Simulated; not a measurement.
**Ga₂S (singlet): relaxing a cheap start**

Where does this start of Ga₂S (singlet) end when it is relaxed?

Program: an electronic-structure code, Gaussian basis. Level of theory: RKS PBE0/def2-TZVP. These are calculated values, not measurements.

### 1 The starting structure

3 atoms, charge 0, spin multiplicity 1.

Atoms are counted from 1 here; the program's logs count them from 0.

Bond lengths: Ga1–S2 2.271 Å, S2–Ga3 2.271 Å. Angles: Ga1–S2–Ga3 180.0°.

As a file:

```
Ga    0.0000    0.0000   -2.2705
S     0.0000    0.0000    0.0000
Ga    0.0000    0.0000    2.2705
```

The start was built by rule and, where that kept it together, relaxed with GFN2-xTB. Sticks and bond lists go by distance. No spin-orbit coupling is included. 

### 2 The run

in.yaml reads:

```yaml
crystal:
  periodic: [false, false, false]
  atoms:
    - {symbol: Ga, position_ang: [0.000000, 0.000000, -2.270545]}
    - {symbol: S, position_ang: [0.000000, 0.000000, 0.000000]}
    - {symbol: Ga, position_ang: [0.000000, 0.000000, 2.270545]}
basis:
  gaussian: {orbitals: def2-TZVP}
hamiltonian: {xc: pbe0}
relax: {f_tol: 0.004, max_steps: 80}
```

The run is started by

```
dft run in.yaml --threads 1 --pin off --events-out ev --progress --plain --max-ram 2176MiB
```

What it wrote:

```text
Functional definition: PBE0
  name "PBE0"
  cite "Adamo & Barone, J. Chem. Phys. 110, 6158 (1999) doi:10.1063/1.478522"
  cite "Perdew, Burke & Ernzerhof, Phys. Rev. Lett. 77, 3865 (1996) doi:10.1103/PhysRevLett.77.3865"
  parent pbe
  parameter a = 0.25
  parameter kappa = 0.804
  parameter beta = 0.06672455060314922
  exchange = (1 - a)*pbe_x(kappa = kappa, mu = beta*pi^2/3) + a*exact_x
  correlation = pbe_c(beta = beta)
1097 factors; their error is unknown
mean field evaluation 1: about -115572.8582 eV, gradient 3.4e1 eV
mean field evaluation 2: about -115563.4504 eV, gradient 6.6e1 eV
mean field evaluation 4: about -115575.6674 eV, gradient 3.5e0 eV
mean field evaluation 8: about -115576.0873 eV, gradient 1.7e-2 eV
mean field -115576.08728555 eV, -4247.3428674584 hartree, gradient 1.0e-5 eV, S^2 0.000000; 0 other end points of the search recorded, 0 dependent functions left out
the calculation of the forces begins
reference -115576.08730962 eV, -4247.3428683428 hartree; 39, 39 occupied and 94, 94 virtual orbitals, 1097 factors
relax step   1: F+E_penalty+E_count = -115576.08728555 eV  Δ(F+E_penalty+E_count) = +0.000e0 eV  max|allowed force component| = 7.338e-2 eV/Å  Δτ_max = 0.0000 Å  (27 SCF iters, accepted)
these checks for a lower state are left out or cut short: starts, cluster_reference, orbital_swaps, neighbouring_geometries, increment
1097 factors; their error is unknown
mean field evaluation 16: about -115575.6866 eV, gradient 3.9e-1 eV
mean field -115576.08773972 eV, -4247.3428841487 hartree, gradient 3.8e-5 eV, S^2 0.000000; 0 other end points of the search recorded, 0 dependent functions left out
the calculation of the forces begins
reference -115576.08776376 eV, -4247.3428850320 hartree; 39, 39 occupied and 94, 94 virtual orbitals, 1097 factors
relax step   2: F+E_penalty+E_count = -115576.08773972 eV  Δ(F+E_penalty+E_count) = -4.542e-4 eV  max|allowed force component| = 1.705e-2 eV/Å  Δτ_max = 0.0050 Å  (28 SCF iters, accepted)
these checks for a lower state are left out or cut short: starts, cluster_reference, orbital_swaps, neighbouring_geometries, increment
1097 factors; their error is unknown
mean field -115576.08776528 eV, -4247.3428850882 hartree, gradient 3.8e-5 eV, S^2 0.000000; 0 other end points of the search recorded, 0 dependent functions left out
the calculation of the forces begins
reference -115576.08778931 eV, -4247.3428859712 hartree; 39, 39 occupied and 94, 94 virtual orbitals, 1097 factors
relax step   3: F+E_penalty+E_count = -115576.08776528 eV  Δ(F+E_penalty+E_count) = -2.556e-5 eV  max|allowed force component| = 8.813e-5 eV/Å  Δτ_max = 0.0015 Å  (28 SCF iters, accepted)
1097 factors; their error is unknown
mean field evaluation 32: about -115575.6252 eV, gradient 4.8e0 eV
mean field -115576.08776528 eV, -4247.3428850882 hartree, gradient 3.8e-5 eV, S^2 0.000000; 1 other end points of the search recorded, 0 dependent functions left out
the calculation of the forces begins
reference -115576.08778931 eV, -4247.3428859712 hartree; 39, 39 occupied and 94, 94 virtual orbitals, 1097 factors
Total energy: -115576.08778931 eV, -4247.3428859712 hartree
Atom 0 at    -0.000000     0.000000    -2.264027 Å, force     0.000000    -0.000000    -0.000088 eV/Å
Atom 1 at     0.000000    -0.000000    -0.000000 Å, force    -0.000000     0.000000     0.000000 eV/Å
Atom 2 at    -0.000000     0.000000     2.264027 Å, force     0.000000    -0.000000     0.000088 eV/Å
Dipole moment:    -0.000000     0.000000     0.000000 e Å
```

Wall time 17 s (1 thread of Intel Xeon Platinum 8488C, shared host); peak memory 0.34 GiB.

Along the way:

```csv
step,energy from step 1 (eV),largest force component (eV/Å)
1,0.0000,0.0734
2,-0.0005,0.0170
3,-0.0005,0.0001
```

Distances of close pairs at the start and the end, largest changes first:

```csv
bond,before (Å),after (Å),change (Å)
Ga1–S2,2.271,2.264,-0.007
S2–Ga3,2.271,2.264,-0.007
```

Mulliken charges at the end point, from the report:

```csv
atom,value (e)
Ga1,0.25
S2,-0.50
Ga3,0.25
```

At the end: Bond lengths: Ga1–S2 2.264 Å, S2–Ga3 2.264 Å. Angles: Ga1–S2–Ga3 180.0°.

### 3 Results

| quantity | value |
| --- | --- |
| steps | 3 |
| energy gained | 0.000 eV |
| shift from the start (rms) | 0.005 Å |
| total energy | -115576.0878 eV |
| dipole moment | 0.00 D |

In words: The bonds of the start are those of the end. Ga1–S2 went from 2.271 to 2.264 Å. No vibrations were run, so this is a stationary point, not a proven minimum, and this spin need not be the ground state's.
